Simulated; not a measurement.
**ZrB2 (P6/mmm): calculation of the elastic constants, by script**

Aim: a calculation of the elastic constants, for ZrB2 (P6/mmm), run from a script.

Program: an electronic-structure code, driven from Python. Level of theory: DFT PBE, plane waves, PAW. These are calculated values, not measurements.

**The experiment to reproduce.**

From “Chemical Bonding in Epitaxial ZrB2 Studied by X-ray Spectroscopy”, 2018, arxiv:1801.08663, for a ceramic of ZrB2: lattice constant a 3.167 Å; lattice constant c 3.531 Å.

How close the calculation comes is told below.

### Step 1. Starting point

The structure is hexagonal, space group P6/mmm (No. 191). Conventional cell: a = 3.170 Å, b = 3.170 Å, c = 3.533 Å, α = 90.00°, β = 90.00°, γ = 120.00°. Zr (site symmetry 6/mmm) has 12 B at 2.54 Å in its first shell of neighbours. B (site symmetry -6m2) has 3 B at 1.83 Å and 6 Zr at 2.54 Å in its first shell of neighbours.

The script holds or builds the structure itself.

### Step 2. The code

Contents of elastic_zrb2.py:

```python
"""Stiffness tensor and moduli of ZrB2."""

from dataclasses import replace
import warnings

import dft
import numpy as np

warnings.simplefilter("ignore", dft.DeckWarning)

structure = (
    dft.Lattice.of((3.17, 0.0, 0.0), (-1.585, 2.745301, 0.0), (0.0, 0.0, 3.533))
    .atom("Zr", (0.0, 0.0, 0.0))
    .atom("B", (1 / 3, 2 / 3, 0.5))
    .atom("B", (2 / 3, 1 / 3, 0.5))
)

setup = structure.calculation()
setup = setup.functional("pbe")
setup = setup.pseudopotentials("paw").basis(31 * dft.Ry)
setup = setup.occupations("cold", width=0.02)
setup = setup.scf(self_checks="high").kpoints(18, 18, 14)
# first bring the cell to zero stress
rest = setup.relax(cell=True).run().lattice
relaxed = dft.Crystal(lattice=dft.Lattice.of(rest.cell_ang))
for site in rest.sites:
    relaxed = relaxed.atom(site.symbol, site.position_frac)
setup = replace(setup, crystal=relaxed)
print("relaxed volume {:.3f} A^3".format(abs(np.linalg.det(rest.cell_ang))))
done = setup.elastic("clamped_ion", amplitude=0.01).run()
elastic = done.elastic

print("C_ij (GPa), Voigt order xx yy zz yz xz xy")
for row in elastic.c_gpa:
    print(" ".join(f"{value:8.1f}" for value in row))
print("smallest eigenvalue of C:", round(elastic.stability.min_eigenvalue_gpa, 1), "GPa; tensor positive definite:", elastic.stability.min_eigenvalue_gpa > 0)
# averaged moduli need a positive definite tensor
if elastic.stability.min_eigenvalue_gpa > 0:
    for name, value in elastic.moduli.to_plain().items():
        print(f"{name:14s} {value:9.3f}")
```

### Step 3. Running it

The run is started by

```sh
$ python elastic_zrb2.py
```

Output:

```text
relaxed volume 30.847 A^3
C_ij (GPa), Voigt order xx yy zz yz xz xy
   557.1     63.9    117.9     -0.0     -0.0      0.0
    63.9    557.1    117.9     -0.0     -0.0      0.0
   117.8    117.8    437.3     -0.0     -0.0      0.0
    -0.0      0.0     -0.0    247.0      0.0     -0.0
    -0.0      0.0      0.0      0.0    247.0     -0.0
    -0.0      0.0      0.0     -0.0      0.0    246.6
smallest eigenvalue of C: 246.6 GPa; tensor positive definite: True
k_voigt_gpa      238.975
k_reuss_gpa      238.036
k_hill_gpa       238.505
g_voigt_gpa      231.599
g_reuss_gpa      226.377
g_hill_gpa       228.988
youngs_gpa       520.414
poisson            0.136
```

Wall time 5 min (1 thread of Arm Neoverse V1, shared host); peak memory 0.84 GiB.

A comment line of the script is reworded here; the code is as run.

### Step 4. The engine's runs

From the records of these 2 runs:

```csv
run,kind of run,energy from run 1 (meV/atom),final volume (Å³/atom),SCF cycles in all,CPU time (s)
1,relaxation,0.00,10.28,19,30
2,elastic constants,0.00,10.28,91,270
```

### Step 5. How the relaxation of run 1 went

The steps of the relaxation:

| step | energy from step 1 (eV/cell) | largest force component (eV/Å) | pressure (GPa) | volume (Å³) |
| --- | --- | --- | --- | --- |
| 1 | 0.0000 | 0.0000 | 0.77 | 30.75 |
| 2 | 0.0001 | 0.0000 | -0.47 | 30.91 |
| 3 | -0.0002 | 0.0000 | -0.06 | 30.85 |
| 4 | -0.0002 | 0.0000 | 0.00 | 30.85 |
| 5 | -0.0003 | 0.0000 | 0.00 | 30.85 |

Step 1 is the start. Step 5 repeats the geometry before it on a plane-wave basis chosen anew for that cell, so its energy need not be comparable with the rows above.

|  | before | after | change |
| --- | --- | --- | --- |
| a (Å) | 3.170 | 3.172 | +0.1 % |
| b (Å) | 3.170 | 3.172 | +0.1 % |
| c (Å) | 3.533 | 3.541 | +0.2 % |
| volume (Å³/atom) | 10.25 | 10.28 | +0.3 % |
| shortest distance (Å) | 1.830 | 1.831 | +0.1 % |
| space group (0.01 Å) | P6/mmm | P6/mmm | same |

The run keeps the 24 symmetry operations of the start, so it could not have lowered the symmetry.

### Step 6. Elastic constants

C in GPa, Voigt order xx yy zz yz xz xy:

```
557.1  63.9 117.9   0.0   0.0   0.0
 63.9 557.1 117.9   0.0   0.0   0.0
117.8 117.8 437.3   0.0   0.0   0.0
  0.0   0.0   0.0 247.0   0.0   0.0
  0.0   0.0   0.0   0.0 247.0   0.0
  0.0   0.0   0.0   0.0   0.0 246.6
```

Its eigenvalues (GPa): 246.6, 247.0, 247.0, 338.9, 493.2, 719.5.

### Step 7. Summary of results

| quantity | value |
| --- | --- |
| runs compared | 2 |
| moves of the relaxation of run 1 | 3 |
| energy gained in run 1 (ahead of the last change of basis) | 0.1 meV/atom |
| last largest force component of run 1 | 0.0000 eV/Å |
| relaxed conventional cell of run 1 | a = 3.172 Å, b = 3.172 Å, c = 3.541 Å, α = 90.00°, β = 90.00°, γ = 120.00° |
| space group at the end of run 1 | P6/mmm |
| bulk modulus (Hill) | 238.5 GPa |
| shear modulus (Hill) | 229.0 GPa |
| least eigenvalue of C | 246.6 GPa |

In words: In CPU time, run 2 (elastic constants) cost about 8.9 times as much as run 1 (relaxation). A measured lattice constant a of ZrB2 is 3.167 Å (ceramic; “Chemical Bonding in Epitaxial ZrB2 Studied by X-ray Spectroscopy”, 2018, arxiv:1801.08663); the calculated 3.172 Å misses it by +0.1 %. A measured lattice constant c of ZrB2 is 3.531 Å (ceramic; “Chemical Bonding in Epitaxial ZrB2 Studied by X-ray Spectroscopy”, 2018, arxiv:1801.08663); the calculated 3.541 Å misses it by +0.3 %. That is the cell relaxed with PBE, without thermal expansion or zero-point motion. In run 1, over 3 moves the cell grew by 0.3 % in volume, and the space group stayed P6/mmm. All eigenvalues of C are positive, so the cell resists every small strain. The ratio K/G is 1.04, on the brittle side of Pugh's 1.75. A positive definite tensor excludes instabilities under uniform strain alone; phonons elsewhere in the zone can still be imaginary. These are clamped-ion constants: where atoms have free coordinates under strain, the relaxed-ion ones can be far smaller or negative, so this tensor doesn't settle whether the crystal is stable. Shear constants of a metal converge slowly with the k-point mesh and can be wrong in sign on a coarse one; the constants belong to the cell that was strained.
